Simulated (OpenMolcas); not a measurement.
# Cr³⁺ among point charges: CASSCF and CASPT2 levels and susceptibility

How does a field of 8 point charges split the states of Cr³⁺, and what χT follows?

Program: OpenMolcas 26.06. Level of theory: state-averaged CASSCF and CASPT2, spin-orbit coupling by RASSI with atomic mean-field integrals. These are calculated values, not measurements, unless marked.

## Step 1: The atom as given

- Species: Cr³⁺ (chromium, Z = 24, 21 electrons)
- Basis: ANO-RCC-VDZP [5s4p2d1f], 34 functions
- Scalar Hamiltonian: DKH2, point nucleus
- Inactive shells: 1s 2s 2p 3s 3p
- Active space: 3 electrons in 5 orbitals (3d)
- Some configurations of this space: 3d3
- Orbitals: optimised for each spin and parity, averaged over all roots

Outer shells as boxes (Hund's rule):

3d3
```
3d [↑ ][↑ ][↑ ][  ][  ]
```

The ion sits among 8 point charges of -1.6 e arranged as a cube (Oh), 1.69 Å from the ion.

The work runs as a chain of OpenMolcas steps in one folder; each step below is one input file. Labels, J, g values, rates, χT and fits are worked out afterwards by a script from the matrices that RASSI stores. The input lists half of the charges; inversion (Group=XYZ) makes the rest.

## Step 2: Basis and integrals

a.inp

```
&GATEWAY
Coord
1

Cr 0.0 0.0 0.0
Basis=ANO-RCC-VDZP
Group=XYZ
NoMove
AngMom=0.0 0.0 0.0
AMFI
XField
4 Angstrom 0
0.975722 0.975722 0.975722 -1.600000
0.975722 0.975722 -0.975722 -1.600000
0.975722 -0.975722 0.975722 -1.600000
0.975722 -0.975722 -0.975722 -1.600000
&SEWARD
```

Command:

```sh
OMP_NUM_THREADS=1 MOLCAS_MEM=1689 MOLCAS_PROJECT=a pymolcas a.inp > a.log
```

What it wrote:

```text
Basis set label: CR.ANO-RCC...5S4P2D1F.

      Electronic valence basis set:
      ------------------
      Associated Effective Charge  24.000000 au
      Associated Actual Charge     24.000000 au
      Nuclear Model: Point charge

      Shell  nPrim  nBasis  Cartesian Spherical Contaminant
         s      21       5        X
         p      15       4        X
         d      10       2                 X
         f       6       1                 X
                  Relativistic Douglas-Kroll-Hess integrals:
                    - DKH order of Hamiltonian: 2
                    - DKH order of Properties : 0
                  Atomic mean-field integrals
```

## Step 3: Reference wave functions, quartets of even parity, 10 roots

a.inp

```
&RASSCF
FileOrb=start.orb
Symmetry=1
Spin=4
nActEl=3 0 0
Inactive=3 6
Ras2=5 0
CIRoot=10 10 1
SDav=10
CIMx=300
Iter=120 100
PrWF=0.3
OrbListing=Nothing
MaxOrb=0
>>> COPY $Project.JobIph JOB001
```

start.orb holds the contracted functions of the basis, ordered by shell, or the orbitals of the step before.

What it wrote (excerpt; [...] marks lines left out):

```text
[...]
      Number of active orbitals                  5
[...]
      Spin quantum number                      1.5
[...]
      Active orbitals                            5   0
[...]
      Number of CSFs                            10
      Number of root(s) required                10
[...]
      Convergence after  8 iterations
[...]
      Natural orbitals and occupation numbers for root  1
      sym 1:   0.044302   0.955698   0.955698   1.000000   0.044302
      Natural orbitals and occupation numbers for root  2
      sym 1:   1.000000   0.090890   0.090890   0.909110   0.909110
      Natural orbitals and occupation numbers for root  3
      sym 1:   1.000000   0.044998   0.955002   0.044998   0.955002
::    RASSCF root number  1 Total energy:  -1059.82427653
::    RASSCF root number  2 Total energy:  -1059.82427653
::    RASSCF root number  3 Total energy:  -1059.82427653
[...]
::    RASSCF root number  7 Total energy:  -1059.75323662
::    RASSCF root number  8 Total energy:  -1059.72040210
::    RASSCF root number  9 Total energy:  -1059.72040210
::    RASSCF root number 10 Total energy:  -1059.72040210
```

## Step 4: CASSCF: doublets of even parity, 40 roots

a.inp

```
&RASSCF
FileOrb=start.orb
Symmetry=1
Spin=2
nActEl=3 0 0
Inactive=3 6
Ras2=5 0
CIRoot=40 40 1
SDav=40
CIMx=300
Iter=120 100
PrWF=0.3
OrbListing=Nothing
MaxOrb=0
>>> COPY $Project.JobIph JOB002
```

What it wrote (excerpt; [...] marks lines left out):

```text
[...]
      Number of active orbitals                  5
[...]
      Spin quantum number                      0.5
[...]
      Active orbitals                            5   0
[...]
      Number of CSFs                            40
      Number of root(s) required                40
[...]
      Convergence after  8 iterations
[...]
      Natural orbitals and occupation numbers for root  1
      sym 1:   0.031926   0.038508   1.874602   0.065649   0.989314
      Natural orbitals and occupation numbers for root  2
      sym 1:   0.989314   0.025073   0.058796   0.052214   1.874602
      Natural orbitals and occupation numbers for root  3
      sym 1:   1.518794   0.141418   0.867810   0.125617   0.346361
::    RASSCF root number  1 Total energy:  -1059.77016594
::    RASSCF root number  2 Total energy:  -1059.77016594
::    RASSCF root number  3 Total energy:  -1059.74191876
[...]
::    RASSCF root number 27 Total energy:  -1059.66054611
::    RASSCF root number 28 Total energy:  -1059.66054611
::    RASSCF root number 29 Total energy:  -1059.62507981
::    RASSCF root number 30 Total energy:  -1059.62507981
```

## Step 5: RASSI: spin-orbit coupling between the states

a.inp

```
&RASSI
NrOfJobIphs=2 10 40
1 2 3 4 5 6 7 8 9 10
1 2 3 4 5 6 7 8 9 10 11 12 13 14 15 16 17 18 19 20 21 22 23 24 25 26 27
28 29 30 31 32 33 34 35 36 37 38 39 40
IphNames
JOB001
JOB002
EJob
SpinOrbit
DIPRint=1.0
SOCoupling=1000.0
Subsets=2
Property=9
'ANGMOM' 1 'ANGMOM' 2 'ANGMOM' 3 'MLTPL  1' 1 'MLTPL  1' 2 'MLTPL  1' 3
'AMFI' 1 'AMFI' 2 'AMFI' 3
SOProperty=3
'ANGMOM' 1 'ANGMOM' 2 'ANGMOM' 3
```

What it wrote (excerpt; [...] marks lines left out):

```text
SPIN-FREE ENERGIES:
  (Shifted by EMIN (a.u.) =      -1059.8242765275)
 SF State       Relative EMIN(au)   Rel lowest level(eV)    D:o, cm**(-1)      L_eff
     1             0.0000000000        0.0000000000              0.0000         3.0
     2             0.0000000000        0.0000000000              0.0000         3.0
     3             0.0000000000        0.0000000000              0.0000         3.0
     4             0.0318718016        0.8672759032           6995.0519         3.0
     5             0.0318718016        0.8672759032           6995.0519         3.0
     6             0.0318718016        0.8672759032           6995.0519         3.0
    11             0.0541105864        1.4724240655          11875.9010         4.0
    12             0.0541105864        1.4724240655          11875.9010         4.0
     7             0.0710399079        1.9330943724          15591.4576         3.0
    13             0.0823577633        2.2410689065          18075.4397         3.8
[...]
Eigenvalues of complex Hamiltonian:
   -----------------------------------
  (Shifted by EMIN (a.u.) =      -1059.8242765275)
 SO State       Relative EMIN(au)   Rel lowest level(eV)    D:o, cm**(-1)     J-value
     1            -0.0011451421        0.0000000000              0.0000         2.2
     2            -0.0011451421        0.0000000000              0.0000         2.2
     3            -0.0011451421        0.0000000000              0.0000         2.1
     4            -0.0011451421        0.0000000000              0.0000         2.2
     5            -0.0010214567        0.0033656508             27.1458         2.3
     6            -0.0010214567        0.0033656508             27.1458         2.3
     7             0.0005719566        0.0467246362            376.8596         2.9
     8             0.0005719566        0.0467246362            376.8596         3.4
     9             0.0005719566        0.0467246362            376.8596         2.9
    10             0.0005719566        0.0467246362            376.8596         2.8
    11             0.0015915421        0.0744689721            600.6328         3.4
[...]
```

Time for these steps: 11 s (1 thread, shared host).

Spin-free states, with their symmetry labels:

```csv
state,degeneracy,E (cm-1),free-ion L (%)
4T1,3,0,F (98)
4T2,3,6995,F (100)
2E,2,11876,G (52)
4A2,1,15591,F (100)
2T2,3,18075,G (77)
2T1,3,18566,G (63)
4T1,3,22798,P (98)
2T1,3,23512,P (65)
2A1,1,24743,G (100)
2T2,3,26874,H (61)
2T1,3,28902,H (73)
2E,2,31188,H (61)
2T2,3,34275,D (68)
2T1,3,35160,H (58)
2E,2,35935,G (45)
2T2,3,43719,F (92)
2T1,3,46093,F (85)
2A2,1,46752,F (100)
2T2,3,69092,D (91)
2E,2,69564,D (99)
```

With spin-orbit coupling:

```csv
E (cm-1),Degeneracy,Label,2S+1,g
0.0,4,Γ8,4,
27.1,2,Γ7,4,1.13 1.13 1.13
376.9,4,Γ8,4,
600.6,2,Γ6,4,4.19 4.19 4.19
7115,2,Γ7,4,3.10 3.10 3.10
7173,4,Γ8,4,
7320,2,Γ6,4,2.23 2.23 2.23
7334,4,Γ8,4,
12119,4,Γ8,2,
15839,4,Γ8,4,
18172,2,Γ7,2,1.50 1.50 1.50
18376,4,Γ8,2,
18654,2,Γ6,2,0.63 0.63 0.63
18940,4,Γ8,2,
22714,2,Γ6,4,2.52 2.52 2.52
22754,4,Γ8,4,
23179,2,Γ7,4,2.63 2.63 2.63
23183,4,Γ8,4,
23674,2,Γ6,2,1.14 1.14 1.14
24013,4,Γ8,2,
25028,2,Γ6,2,2.02 2.02 2.02
27110,4,Γ8,2,
27226,2,Γ7,2,2.40 2.40 2.40
29148,4,Γ8,2,
```

Principal g values are given for doublets only; a zero marks a field direction without first-order Zeeman splitting.

Powder χT (cm³ K/mol): 0.26 at 2 K, 0.29 at 5 K, 0.33 at 10 K, 0.40 at 20 K, 0.53 at 50 K, 0.71 at 100 K, 0.88 at 150 K, 1.04 at 200 K, 1.18 at 250 K, 1.31 at 300 K.

A ligand-field fit to the states below 45000 cm-1 gives 10Dq = -8764 cm-1, B = 1101 cm-1 and C = 4244 cm-1 (C/B = 3.86), with a deviation of 305 cm-1.

Orbitals of the lowest block (energies include the constant potential of the surroundings):

```csv
shell,space,energy (hartree),mean occupation,⟨r²⟩ (bohr²)
1s,inactive,-219.5435,2.000,0.00539
2s,inactive,-24.1325,2.000,0.100
2p,inactive,-19.7666,6.000,0.0824
3s,inactive,-0.8536,2.000,0.910
3p,inactive,0.4550,6.000,1.04
3d,RAS2,,3.000,1.62
```

## Step 6: CASPT2: IPEA 0.25, imaginary shift 0.1 (closed shells correlated: 3s 3p)

a.inp

```
>>> COPY JOB001 $Project.JobIph
&CASPT2
Multistate=10 1 2 3 4 5 6 7 8 9 10
NoMult
Frozen=2 3
IPEA=0.25
Imaginary=0.1
MaxIter=60
WThr=0.0 0.3 0.05
PrWF=0.5
NoMix
>>> COPY JOB002 $Project.JobIph
&CASPT2
Multistate=40 1 2 3 4 5 6 7 8 9 10 11 12 13 14 15 16 17 18 19 20 21 22
23 24 25 26 27 28 29 30 31 32 33 34 35 36 37 38 39 40
NoMult
Frozen=2 3
IPEA=0.25
Imaginary=0.1
MaxIter=60
WThr=0.0 0.3 0.05
PrWF=0.5
NoMix
```

Command:

```sh
OMP_NUM_THREADS=1 MOLCAS_MEM=1689 MOLCAS_PROJECT=a pymolcas a.inp > a.log
```

What it wrote (excerpt; [...] marks lines left out):

```text
[...]
      Active orbitals                            5   0
[...]
      E2 (Variational):          -0.2627475305
      Total energy:           -1060.0870240581
[...]
::    CASPT2 Root  1     Total energy:  -1060.08702406
::    CASPT2 Root  2     Total energy:  -1060.08817185
[...]
::    CASPT2 Root 27     Total energy:  -1059.93127529
::    CASPT2 Root 28     Total energy:  -1059.93136978
::    CASPT2 Root 29     Total energy:  -1059.91166032
::    CASPT2 Root 30     Total energy:  -1059.91155605
```

This run: 4.6 s of run time, 1 thread, shared host.

SS-CASPT2: lowest energy less the reference's lowest, -0.2631 hartree; reference weights 0.944 to 0.960.

States without spin-orbit coupling:

```csv
state,degeneracy,E (cm-1),free-ion L (%)
4T1,3,0,F (98)
4T2,3,7582,F (100)
2E,2,10174,G (52)
2T2,3,15629,G (77)
2T1,3,16851,G (63)
4A2,1,17372,F (100)
2T1,3,20089,P (65)
4T1,3,20528,P (98)
2A1,1,22649,G (100)
2T2,3,24568,H (61)
2T1,3,27527,H (73)
2E,2,29002,H (61)
2T2,3,31175,D (68)
2T1,3,33967,H (58)
2E,2,34257,G (45)
2T2,3,38589,F (92)
2T1,3,42059,F (85)
2A2,1,42188,F (100)
2T2,3,61480,D (91)
2E,2,61841,D (99)
```

With spin-orbit coupling:

```json
{"E (cm-1)": "0", "Degeneracy": "4", "Label": "Γ8", "2S+1": "4", "g": ""}
{"E (cm-1)": "27", "Degeneracy": "2", "Label": "Γ7", "2S+1": "4", "g": "1.13 1.13 1.13"}
{"E (cm-1)": "380", "Degeneracy": "4", "Label": "Γ8", "2S+1": "4", "g": ""}
{"E (cm-1)": "600", "Degeneracy": "2", "Label": "Γ6", "2S+1": "4", "g": "4.20 4.20 4.20"}
{"E (cm-1)": "7700", "Degeneracy": "2", "Label": "Γ7", "2S+1": "4", "g": "3.09 3.09 3.09"}
{"E (cm-1)": "7760", "Degeneracy": "4", "Label": "Γ8", "2S+1": "4", "g": ""}
{"E (cm-1)": "7910", "Degeneracy": "2", "Label": "Γ6", "2S+1": "4", "g": "2.24 2.24 2.24"}
{"E (cm-1)": "7920", "Degeneracy": "4", "Label": "Γ8", "2S+1": "4", "g": ""}
{"E (cm-1)": "10420", "Degeneracy": "4", "Label": "Γ8", "2S+1": "2", "g": ""}
{"E (cm-1)": "15730", "Degeneracy": "2", "Label": "Γ7", "2S+1": "2", "g": "1.50 1.50 1.50"}
{"E (cm-1)": "15940", "Degeneracy": "4", "Label": "Γ8", "2S+1": "2", "g": ""}
{"E (cm-1)": "16940", "Degeneracy": "2", "Label": "Γ6", "2S+1": "2", "g": "0.61 0.61 0.61"}
{"E (cm-1)": "17190", "Degeneracy": "4", "Label": "Γ8", "2S+1": "2", "g": ""}
{"E (cm-1)": "17640", "Degeneracy": "4", "Label": "Γ8", "2S+1": "4", "g": ""}
{"E (cm-1)": "20020", "Degeneracy": "2", "Label": "Γ6", "2S+1": "2", "g": "1.34 1.34 1.34"}
{"E (cm-1)": "20070", "Degeneracy": "4", "Label": "Γ8", "2S+1": "2", "g": ""}
{"E (cm-1)": "20700", "Degeneracy": "2", "Label": "Γ6", "2S+1": "4", "g": "2.31 2.31 2.31"}
{"E (cm-1)": "20910", "Degeneracy": "2", "Label": "Γ7", "2S+1": "4", "g": "2.63 2.63 2.63"}
{"E (cm-1)": "20910", "Degeneracy": "4", "Label": "Γ8", "2S+1": "4", "g": ""}
{"E (cm-1)": "21010", "Degeneracy": "4", "Label": "Γ8", "2S+1": "4", "g": ""}
{"E (cm-1)": "22920", "Degeneracy": "2", "Label": "Γ6", "2S+1": "2", "g": "2.00 2.00 2.00"}
{"E (cm-1)": "24800", "Degeneracy": "4", "Label": "Γ8", "2S+1": "2", "g": ""}
{"E (cm-1)": "24920", "Degeneracy": "2", "Label": "Γ7", "2S+1": "2", "g": "2.40 2.40 2.40"}
{"E (cm-1)": "27770", "Degeneracy": "4", "Label": "Γ8", "2S+1": "2", "g": ""}
```

Powder χT (cm³ K/mol): 0.26 at 2 K, 0.29 at 5 K, 0.34 at 10 K, 0.41 at 20 K, 0.53 at 50 K, 0.71 at 100 K, 0.88 at 150 K, 1.04 at 200 K, 1.19 at 250 K, 1.31 at 300 K.

A ligand-field fit to the states below 45000 cm-1 gives 10Dq = -9269 cm-1, B = 927 cm-1 and C = 3867 cm-1 (C/B = 4.17), with a deviation of 622 cm-1.

## Step 7: The methods side by side

A. CASSCF
B. SS-CASPT2, IPEA 0.25, imaginary shift 0.1 (closed shells correlated: 3s 3p)

```csv
method,ground state,first state of that spin (cm-1),first gap with spin-orbit (cm-1),χT at 300 K
A,4T1,4T2 6995,27.1,1.31
B,4T1,4T2 7582,27.4,1.31
```

## Step 8: What came out

| quantity | value |
| --- | --- |
| method | SS-CASPT2, IPEA 0.25, imaginary shift 0.1 (closed shells correlated: 3s 3p) |
| spin-free ground state | 4T1, 3-fold in its orbital part |
| first state of the same spin within the active space | 4T2 at 7580 cm⁻¹ |
| lowest level | 4-fold Γ8 |
| next level | 27.4 cm⁻¹ |
| χT at 300 K | 1.31 cm³ K/mol |
| effective moment at 300 K | 3.24 μB |

Cost by method:

```csv
method,time of its own steps,time with the reference
A. CASSCF,11 s,11 s
"B. SS-CASPT2, IPEA 0.25, imaginary shift 0.1, +3s 3p",4.6 s,16 s
```

Times are of one thread on a shared host.

**Reading.** The spin-free ground state (4T1) comes to 98 % from free-ion F terms and keeps the highest spin of the shell. χT at 300 K is 1.31, against 1.88 cm³ K/mol for the spin alone, so spin-orbit coupling lowers it. A ligand-field fit to the states below 45000 cm-1 gives 10Dq = -9269 cm-1, B = 927 cm-1 and C = 3867 cm-1 (C/B = 4.17), with a deviation of 622 cm-1. CASPT2 does not keep the components of a term degenerate, and the means are used. The field of point charges can differ much from that of real complexes. Point charges carry no covalency, so the field is a model and not that of real ligands.

Of two timed runs behind this, the shorter took 4.6 s of wall time and the longer 11 s, on one thread (processor not recorded).
